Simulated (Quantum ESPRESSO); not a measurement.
Set up this calculation in Quantum ESPRESSO 7.5, as the native input.

```
Task                : single point
Functional          : PBE
Potentials or basis : SSSP 1.3 efficiency PBE
Cutoff              : 748 eV
Density cutoff      : 5987 eV
k mesh              : 9 × 9 × 3
Occupations         : fermi-dirac, width 0.05 eV
Spin                : no spin polarisation
Mixing beta         : 0.5
Most SCF iterations : 120
SCF threshold       : 8e-10 Ry
```

Crystal: YMg3.

```
Y Mg
1.0
     3.30799    0.00000    0.00000
    -1.65399    2.86480    0.00000
     0.00000    0.00000   10.93229
Y Mg
1 3
Direct
  0.67026 0.26836 0.50380
  0.66547 0.35499 0.99873
  0.33214 0.68833 0.24085
  0.33214 0.68833 0.75661
```

The cell comes from a database or a generator and needn't be the stable form of this composition.

These files were run (other wordings do the same):

pw.in

```
&CONTROL
  calculation = 'scf'
  prefix = 'pwscf'
  outdir = './tmp'
  pseudo_dir = './pseudo'
  tprnfor = .true.
  tstress = .true.
  disk_io = 'nowf'
/
&SYSTEM
  ibrav = 0
  nat = 4
  ntyp = 2
  ecutwfc = 55
  ecutrho = 440
  nbnd = 15
  occupations = 'smearing'
  smearing = 'fd'
  degauss = 0.00367493
/
&ELECTRONS
  conv_thr = 8d-10
  electron_maxstep = 120
  mixing_beta = 0.5
/
ATOMIC_SPECIES
Y     88.9058 Y_pbe_v1.uspp.F.UPF
Mg    24.3050 Mg.pbe-n-kjpaw_psl.0.3.0.UPF
CELL_PARAMETERS angstrom
   3.3079852100    0.0000000000    0.0000000000
  -1.6539926100    2.8647992300    0.0000000000
   0.0000000000    0.0000000000   10.9322850000
ATOMIC_POSITIONS crystal
Y      0.6702594000    0.2683561300    0.5038029400
Mg     0.6654690900    0.3549924000    0.9987323500
Mg     0.3321357500    0.6883257400    0.2408503500
Mg     0.3321357500    0.6883257400    0.7566143500
K_POINTS automatic
9 9 3 0 0 0
```

Potentials or basis: SSSP 1.3 efficiency PBE.

Launch:

```bash
$ OMP_NUM_THREADS=1 pw.x -in pw.in > pw.out
```

Results of the run:

The pressure is 0.0 GPa, the largest force is 0.312 eV/Å and the band gap on the k mesh is none (metal or under the smearing width).

Run time: 110 s on 1 thread of AMD EPYC 9R45 96-Core Processor (Zen 5) (shared host), peak memory 0.55 GiB.
